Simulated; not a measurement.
# Ionising polonium step by step, Po⁶³⁺ to Po⁸³⁺

Wanted: the ionisation ladder of polonium and its errors against NIST. Each value is a difference of total energies (Δ-SCF).

Method: scalar-relativistic Kohn-Sham, PBE, spin-unpolarised, spherical densities, point nucleus. Code: a radial shooting solver on a logarithmic mesh, Libxc functionals.

## 1. The atom as given

```
element             : polonium (Z = 84)
charges             : 63 to 83
first configuration : [Ar] 3d3
last configuration  : 1s1
```

The outer shells:

Po⁶³⁺
```
[Ar] core
3d [↑ ][↑ ][↑ ][  ][  ]
```

Po⁸³⁺
```
1s [↑ ]
```

In the logs a row gives level, spin channel, occupation and eigenvalue; Etot, Ekin, Encl (electron-nucleus), Eh (Hartree) and Exc are energies, all in hartree; err is the last residual, it the number of iterations.

## 2. Po⁶³⁺, [Ar] 3d3

Input:

```text
Z 84
configuration [Ar] 3d3
relativity scalar-relativistic
functional pbe,pbe
spin unpolarised
nucleus point
c 137.035999084
```

The program printed:

```text
1s      1   2.0000       -3601.49173735
2s      1   2.0000        -787.70296169
2p      1   6.0000        -697.21849941
3s      1   2.0000        -300.63709563
3p      1   6.0000        -274.41626841
3d      1   3.0000        -252.39732193
Etot -18030.287214374173
Ekin 21037.62364862277
Encl -40971.12255654903
Eh 2131.805922849823
Exc -228.59422929773842
err 4.411554837988316e-09
it 13
```

Highest occupied level: 3d at -6868.1 eV.

Radial moments (bohr):

```
level  occupation  energy (eV)      <r>  outermost maximum (interpolated)  90 % within  nodes
   1s           2       -98002  0.01552                           0.00947       0.0285      0
   2s           2       -21434  0.06496                            0.0551        0.101      1
   2p           6     -18972.3  0.05921                            0.0461       0.0965      0
   3s           2      -8180.8   0.1606                             0.151        0.234      2
   3p           6      -7467.2   0.1606                             0.150        0.239      1
   3d           3      -6868.1   0.1432                             0.121        0.219      0
```

The radial density on a logarithmic grid:

| r (bohr) | 4πr²ρ (e/bohr) |
| --- | --- |
| 0.000663 | 7.727 |
| 0.000920 | 12.41 |
| 0.00127 | 19.39 |
| 0.00176 | 29.91 |
| 0.00242 | 44.26 |
| 0.00334 | 62.76 |
| 0.00463 | 84.52 |
| 0.00638 | 104.4 |
| 0.00885 | 116.7 |
| 0.0122 | 115.7 |
| 0.0168 | 106.2 |
| 0.0233 | 105.8 |
| 0.0321 | 128.2 |
| 0.0442 | 150.1 |
| 0.0614 | 127.0 |
| 0.0845 | 82.64 |
| 0.117 | 81.88 |
| 0.162 | 80.13 |
| 0.222 | 33.85 |
| 0.309 | 4.122 |
| 0.425 | 0.1112 |

## 3. Po⁶⁴⁺, [Ar] 3d2

Input:

```text
Z 84
configuration [Ar] 3d2
relativity scalar-relativistic
functional pbe,pbe
spin unpolarised
nucleus point
c 137.035999084
```

The program printed:

```text
1s      1   2.0000       -3609.22098972
2s      1   2.0000        -795.16334852
2p      1   6.0000        -704.74154763
3s      1   2.0000        -306.23604021
3p      1   6.0000        -280.01192206
3d      1   2.0000        -258.38189524
Etot -17775.029672822377
Ekin 20778.90593458257
Encl -40326.66022874198
Eh 1994.4550981967632
Exc -221.73047685972762
err 3.900675607350137e-09
it 13
```

Removing an electron from Po⁶³⁺ costs 6945.9 eV. Highest occupied level: 3d at -7030.9 eV.

## 4. Po⁶⁵⁺, [Ar] 3d1

Input:

```text
Z 84
configuration [Ar] 3d1
relativity scalar-relativistic
functional pbe,pbe
spin unpolarised
nucleus point
c 137.035999084
```

The program printed:

```text
1s      1   2.0000       -3617.03956803
2s      1   2.0000        -802.69591284
2p      1   6.0000        -712.34032219
3s      1   2.0000        -311.87125774
3p      1   6.0000        -285.64669296
3d      1   1.0000        -264.41281887
Etot -17513.764214410654
Ekin 20513.989776491813
Encl -39674.758434573625
Eh 1861.9661863738904
Exc -214.96174270273434
err 3.2978562292903377e-09
it 13
```

Ionisation energy of Po⁶⁴⁺: 7109.4 eV. Highest occupied level: 3d at -7195.0 eV.

## 5. Po⁶⁶⁺, [Ar]

Input:

```text
Z 84
configuration [Ar]
relativity scalar-relativistic
functional pbe,pbe
spin unpolarised
nucleus point
c 137.035999084
```

The program printed:

```text
1s      1   2.0000       -3624.94732445
2s      1   2.0000        -810.29909572
2p      1   6.0000        -720.01354913
3s      1   2.0000        -317.54133575
3p      1   6.0000        -291.31914797
Etot -17246.445498239744
Ekin 20242.824064451066
Encl -39015.42720255719
Eh 1734.4616142302575
Exc -208.3039743638775
err 2.401897418463199e-09
it 13
```

Ionisation energy of Po⁶⁵⁺: 7274.1 eV. Highest occupied level: 3p at -7927.2 eV.

## 6. Po⁶⁷⁺, [Ne] 3s2 3p5

Settings, as their differences from step 5:

```diff
@@ -1,3 +1,3 @@
 Z 84
-configuration [Ar]
+configuration [Ne] 3s2 3p5
 relativity scalar-relativistic
```

The program printed:

```text
1s      1   2.0000       -3633.26152081
2s      1   2.0000        -817.40925173
2p      1   6.0000        -727.24004498
3s      1   2.0000        -322.93734900
3p      1   5.0000        -296.72936456
Etot -16952.61099094907
Ekin 19933.254303664035
Encl -38302.01889603555
Eh 1617.7587965965154
Exc -201.6051951740656
err 2.47995117759814e-09
it 13
```

Ionisation energy of Po⁶⁶⁺: 7995.6 eV. Highest occupied level: 3p at -8074.4 eV.

## 7. Po⁶⁸⁺, [Ne] 3s2 3p4

Input:

```text
Z 84
configuration [Ne] 3s2 3p4
relativity scalar-relativistic
functional pbe,pbe
spin unpolarised
nucleus point
c 137.035999084
```

The program printed:

```text
1s      1   2.0000       -3641.64937997
2s      1   2.0000        -824.57049770
2p      1   6.0000        -734.51974510
3s      1   2.0000        -328.34687548
3p      1   4.0000        -302.15623126
Etot -16653.34899370927
Ekin 19617.884240990614
Encl -37582.00911276826
Eh 1505.8304663490117
Exc -195.05458828063666
err 2.4601189284432316e-09
it 13
```

Ionisation energy of Po⁶⁷⁺: 8143.3 eV. The top filled level is 3p, -8222.1 eV.

## 8. Po⁶⁹⁺, [Ne] 3s2 3p3

Input:

```text
Z 84
configuration [Ne] 3s2 3p3
relativity scalar-relativistic
functional pbe,pbe
spin unpolarised
nucleus point
c 137.035999084
```

The program printed:

```text
1s      1   2.0000       -3650.11061793
2s      1   2.0000        -831.78204259
2p      1   6.0000        -741.85194435
3s      1   2.0000        -333.76477439
3p      1   3.0000        -307.59483272
Etot -16348.64464400402
Ekin 19296.695592418866
Encl -36855.415361604406
Eh 1398.7509514346339
Exc -188.67582625311525
err 2.3133970334100013e-09
it 13
```

Ionisation energy of Po⁶⁸⁺: 8291.4 eV. 3p is the highest filled level (-8370.1 eV).

## 9. Po⁷⁰⁺, [Ne] 3s2 3p2

Input:

```text
Z 84
configuration [Ne] 3s2 3p2 4s0 3d0
relativity scalar-relativistic
functional pbe,pbe
spin unpolarised
nucleus point
c 137.035999084
```

The program printed:

```text
1s      1   2.0000       -3658.64489391
2s      1   2.0000        -839.04277859
2p      1   6.0000        -749.23567993
3s      1   2.0000        -339.18372616
3p      1   2.0000        -313.03816231
4s      1   0.0000        -180.83941899
3d      1   0.0000        -293.40126496
Etot -16038.488942018761
Ekin 18969.676688030057
Encl -36122.26173954546
Eh 1296.5946837141473
Exc -182.49857421750716
err 2.006092289809846e-09
it 13
```

Ionisation energy of Po⁶⁹⁺: 8439.8 eV. Highest occupied level: 3p at -8518.2 eV.

## 10. Po⁷¹⁺, [Ne] 3s2 3p1

Input:

```text
Z 84
configuration [Ne] 3s2 3p1
relativity scalar-relativistic
functional pbe,pbe
spin unpolarised
nucleus point
c 137.035999084
```

The program printed:

```text
1s      1   2.0000       -3667.25179738
2s      1   2.0000        -846.35098837
2p      1   6.0000        -756.66950676
3s      1   2.0000        -344.59315769
3p      1   1.0000        -318.47605740
Etot -15722.88133505713
Ekin 18636.82565876296
Encl -35382.582026803866
Eh 1199.4361539373822
Exc -176.5611209536049
err 1.5130235542723801e-09
it 13
```

Ionisation energy of Po⁷⁰⁺: 8588.1 eV. The top filled level is 3p, -8666.2 eV.

## 11. Po⁷²⁺, [Ne] 3s2

Input:

```text
Z 84
configuration [Ne] 3s2
relativity scalar-relativistic
functional pbe,pbe
spin unpolarised
nucleus point
c 137.035999084
```

The program printed:

```text
1s      1   2.0000       -3675.93084168
2s      1   2.0000        -853.70366087
2p      1   6.0000        -764.15098269
3s      1   2.0000        -349.97875480
Etot -15401.833298618494
Ekin 18298.15510155625
Encl -34636.42400811144
Eh 1107.3496284213327
Exc -170.914020484638
err 7.919125630041681e-10
it 13
```

E(Po⁷²⁺) − E(Po⁷¹⁺) = 8736.2 eV. 3s is the highest filled level (-9523.4 eV).

## 12. Po⁷³⁺, [Ne] 3s1

Input:

```text
Z 84
configuration [Ne] 3s1
relativity scalar-relativistic
functional pbe,pbe
spin unpolarised
nucleus point
c 137.035999084
```

The program printed:

```text
1s      1   2.0000       -3684.47706184
2s      1   2.0000        -860.97270213
2p      1   6.0000        -771.51709292
3s      1   1.0000        -355.29617991
Etot -15049.310945996662
Ekin 17897.18517736958
Encl -33803.04485398034
Eh 1022.0295731701133
Exc -165.48084255601606
err 2.2414839727691465e-10
it 13
```

E(Po⁷³⁺) − E(Po⁷²⁺) = 9592.6 eV. The top filled level is 3s, -9668.1 eV.

## 13. Po⁷⁴⁺, [Ne]

Input:

```text
Z 84
configuration [Ne] 3s0 3p0
relativity scalar-relativistic
functional pbe,pbe
spin unpolarised
nucleus point
c 137.035999084
```

The program printed:

```text
1s      1   2.0000       -3693.07976527
2s      1   2.0000        -868.25881704
2p      1   6.0000        -778.90686699
3s      1   0.0000        -360.48383792
3p      1   0.0000        -334.45301401
Etot -14691.439152041396
Ekin 17490.034283332556
Encl -32962.99728913045
Eh 941.9908165505174
Exc -160.46696279401812
err 1.0947043739316716e-10
it 13
```

Removing an electron from Po⁷³⁺ costs 9738.2 eV. Highest occupied level: 2p at -21195 eV.

## 14. Po⁷⁵⁺, [He] 2s2 2p5

Input:

```text
Z 84
configuration [He] 2s2 2p5 3s0 3p0
relativity scalar-relativistic
functional pbe,pbe
spin unpolarised
nucleus point
c 137.035999084
```

The program printed:

```text
1s      1   2.0000       -3713.39242002
2s      1   2.0000        -882.28480165
2p      1   5.0000        -793.68657420
3s      1   0.0000        -367.97890630
3p      1   0.0000        -342.09651063
Etot -13905.55313651409
Ekin 16648.52563551348
Encl -31195.963735857655
Eh 787.8315494467307
Exc -145.94658561664883
err 6.289634335413711e-11
it 13
```

E(Po⁷⁵⁺) − E(Po⁷⁴⁺) = 21385 eV. 2p is the highest filled level (-21597 eV).

## 15. Po⁷⁶⁺, [He] 2s2 2p4

Input:

```text
Z 84
configuration [He] 2s2 2p4
relativity scalar-relativistic
functional pbe,pbe
spin unpolarised
nucleus point
c 137.035999084
```

The program printed:

```text
1s      1   2.0000       -3733.87901502
2s      1   2.0000        -896.36504817
2p      1   4.0000        -808.53573439
Etot -13104.826788208602
Ekin 15790.483197754314
Encl -29411.255147822492
Eh 647.8119336503048
Exc -131.86677179072896
err 1.4374425144828722e-08
it 12
```

Ionisation energy of Po⁷⁵⁺: 21789 eV. 2p is the highest filled level (-22001 eV).

## 16. Po⁷⁷⁺, [He] 2s2 2p3

Input:

```text
Z 84
configuration [He] 2s2 2p3
relativity scalar-relativistic
functional pbe,pbe
spin unpolarised
nucleus point
c 137.035999084
```

The program printed:

```text
1s      1   2.0000       -3754.53430169
2s      1   2.0000        -910.48558421
2p      1   3.0000        -823.43938511
Etot -12289.197024263942
Ekin 14915.81514613322
Encl -27608.901966058547
Eh 522.1875446452325
Exc -118.29774898384692
err 9.031369486182888e-09
it 12
```

Ionisation energy of Po⁷⁶⁺: 22194 eV. 2p is the highest filled level (-22407 eV).

## 17. Po⁷⁸⁺, [He] 2s2 2p2

Input:

```text
Z 84
configuration [He] 2s2 2p2
relativity scalar-relativistic
functional pbe,pbe
spin unpolarised
nucleus point
c 137.035999084
```

The program printed:

```text
1s      1   2.0000       -3775.35069629
2s      1   2.0000        -924.62558605
2p      1   2.0000        -838.37578215
Etot -11458.618967241384
Ekin 14024.448964414143
Encl -25788.953521576583
Eh 411.2136974542513
Exc -105.32810753319558
err 6.727722137025836e-09
it 12
```

Removing an electron from Po⁷⁷⁺ costs 22601 eV. The top filled level is 2p, -22813 eV.

## 18. Po⁷⁹⁺, [He] 2s2 2p1

Input:

```text
Z 84
configuration [He] 2s2 2p1 3s0 3p0
relativity scalar-relativistic
functional pbe,pbe
spin unpolarised
nucleus point
c 137.035999084
```

The program printed:

```text
1s      1   2.0000       -3796.31662360
2s      1   2.0000        -938.75229676
2p      1   1.0000        -853.31206880
3s      1   0.0000        -398.40266308
3p      1   0.0000        -373.23693168
Etot -10613.074756021108
Ekin 13116.340946338516
Encl -23951.487307702075
Eh 315.14522307181795
Exc -93.0736177293671
err 5.6448328602969675e-09
it 12
```

E(Po⁷⁹⁺) − E(Po⁷⁸⁺) = 23008 eV. Highest occupied level: 2p at -23220 eV.

## 19. Po⁸⁰⁺, [He] 2s2

Input:

```text
Z 84
configuration [He] 2s2
relativity scalar-relativistic
functional pbe,pbe
spin unpolarised
nucleus point
c 137.035999084
```

The program printed:

```text
1s      1   2.0000       -3817.41326993
2s      1   2.0000        -952.81174114
Etot -9752.587745164901
Ekin 12191.492487301539
Encl -22096.624608768492
Eh 234.23590619875725
Exc -81.69152989670468
err 1.0868093024455553e-08
it 11
```

Ionisation energy of Po⁷⁹⁺: 23415 eV. The top filled level is 2s, -25927 eV.

## 20. Po⁸¹⁺, [He] 2s1

Input:

```text
Z 84
configuration [He] 2s1 2p0 3s0
relativity scalar-relativistic
functional pbe,pbe
spin unpolarised
nucleus point
c 137.035999084
```

The program printed:

```text
1s      1   2.0000       -3837.31513624
2s      1   1.0000        -965.85295580
2p      1   0.0000        -881.95771718
3s      1   0.0000        -413.50455015
Etot -8793.411333004315
Ekin 11047.040316879453
Encl -19941.435111042578
Eh 171.88800149632831
Exc -70.90454033751934
err 1.1116199424433862e-08
it 9
```

Ionisation energy of Po⁸⁰⁺: 26101 eV. Highest occupied level: 2s at -26282 eV.

## 21. Po⁸²⁺, [He]

Input:

```text
Z 84
configuration [He]
relativity scalar-relativistic
functional pbe,pbe
spin unpolarised
nucleus point
c 137.035999084
```

The program printed:

```text
1s      1   2.0000       -3857.16149353
Etot -7821.3295641519135
Ekin 9886.815956871322
Encl -17769.97618129493
Eh 123.63206864572933
Exc -61.80140837403565
err 8.862207135041117e-10
it 12
```

Ionisation energy of Po⁸¹⁺: 26452 eV. The top filled level is 1s, -104959 eV.

## 22. Po⁸³⁺, 1s1

Settings, as their differences from step 21:

```diff
@@ -1,3 +1,3 @@
 Z 84
-configuration [He]
+configuration 1s1
 relativity scalar-relativistic
```

The program printed:

```text
1s      1   1.0000       -3912.08235280
Etot -3936.496687822003
Ekin 4982.0721111969
Encl -8923.745294654798
Eh 31.051965138684807
Exc -25.875469502788995
err 1.784641855101762e-10
it 12
```

E(Po⁸³⁺) − E(Po⁸²⁺) = 105712 eV. Highest occupied level: 1s at -106453 eV.

## 23. Summary of results

| species | configuration | Δ-SCF (eV) | −ε(HOMO) (eV) | NIST (eV) | error (%) |
| --- | --- | --- | --- | --- | --- |
| Po⁶³⁺ | [Ar] 3d3 | 6945.9 | 6868.1 | 7015 (theory) | -1.0 |
| Po⁶⁴⁺ | [Ar] 3d2 | 7109.4 | 7030.9 | 7191 (theory) | -1.1 |
| Po⁶⁵⁺ | [Ar] 3d1 | 7274.1 | 7195.0 | 7350 (theory) | -1.0 |
| Po⁶⁶⁺ | [Ar] | 7995.6 | 7927.2 | 7810 (theory) | +2.4 |
| Po⁶⁷⁺ | [Ne] 3s2 3p5 | 8143.3 | 8074.4 | 7950 (theory) | +2.4 |
| Po⁶⁸⁺ | [Ne] 3s2 3p4 | 8291.4 | 8222.1 | 8100 (theory) | +2.4 |
| Po⁶⁹⁺ | [Ne] 3s2 3p3 | 8439.8 | 8370.1 | 8240 (theory) | +2.4 |
| Po⁷⁰⁺ | [Ne] 3s2 3p2 | 8588.1 | 8518.2 | 9050 (theory) | -5.1 |
| Po⁷¹⁺ | [Ne] 3s2 3p1 | 8736.2 | 8666.2 | 9220 (theory) | -5.2 |
| Po⁷²⁺ | [Ne] 3s2 | 9592.6 | 9523.4 | 9550 (theory) | +0.4 |
| Po⁷³⁺ | [Ne] 3s1 | 9738.2 | 9668.1 | 9710 (theory) | +0.3 |
| Po⁷⁴⁺ | [Ne] | 21385 | 21195 | 20670 (theory) | +3.5 |
| Po⁷⁵⁺ | [He] 2s2 2p5 | 21789 | 21597 | 21050 (theory) | +3.5 |
| Po⁷⁶⁺ | [He] 2s2 2p4 | 22194 | 22001 | 21470 (theory) | +3.4 |
| Po⁷⁷⁺ | [He] 2s2 2p3 | 22601 | 22407 | 21860 (theory) | +3.4 |
| Po⁷⁸⁺ | [He] 2s2 2p2 | 23008 | 22813 | 24860 (theory) | -7.4 |
| Po⁷⁹⁺ | [He] 2s2 2p1 | 23415 | 23220 | 25360 (theory) | -7.7 |
| Po⁸⁰⁺ | [He] 2s2 | 26101 | 25927 | 25990 (theory) | +0.4 |
| Po⁸¹⁺ | [He] 2s1 | 26452 | 26282 | 26390.4 (theory) | +0.2 |
| Po⁸²⁺ | [He] | 105712 | 104959 | 105064.3 (theory) | +0.6 |
| Po⁸³⁺ | 1s1 | 107118 | 106453 | 106983.4 (theory) | +0.1 |

What this shows: Reference values: NIST Atomic Spectra Database (exp. measured, semi-emp. semi-empirical, theory a theoretical value adopted there). Per unit of the charge left behind, the cost jumps most at Po⁸²⁺ ([He]): from 26452 to 105712 eV. There the highest level belongs to another shell. Minus the highest eigenvalue gives 99 to 99 % of the Δ-SCF value along the ladder. Spin polarisation and multiplet splitting are left out, so open shells lie too high by an amount that depends on their filling. Spin-orbit splitting is averaged out at the scalar-relativistic level. Nuclear size, the Breit interaction and QED, all absent here, shift the 1s and 2s values of heavy ions.

Cost: 21 timed runs behind this took 0.02 to 0.07 s of wall time each (median 0.05 s), on one thread (processor not recorded).
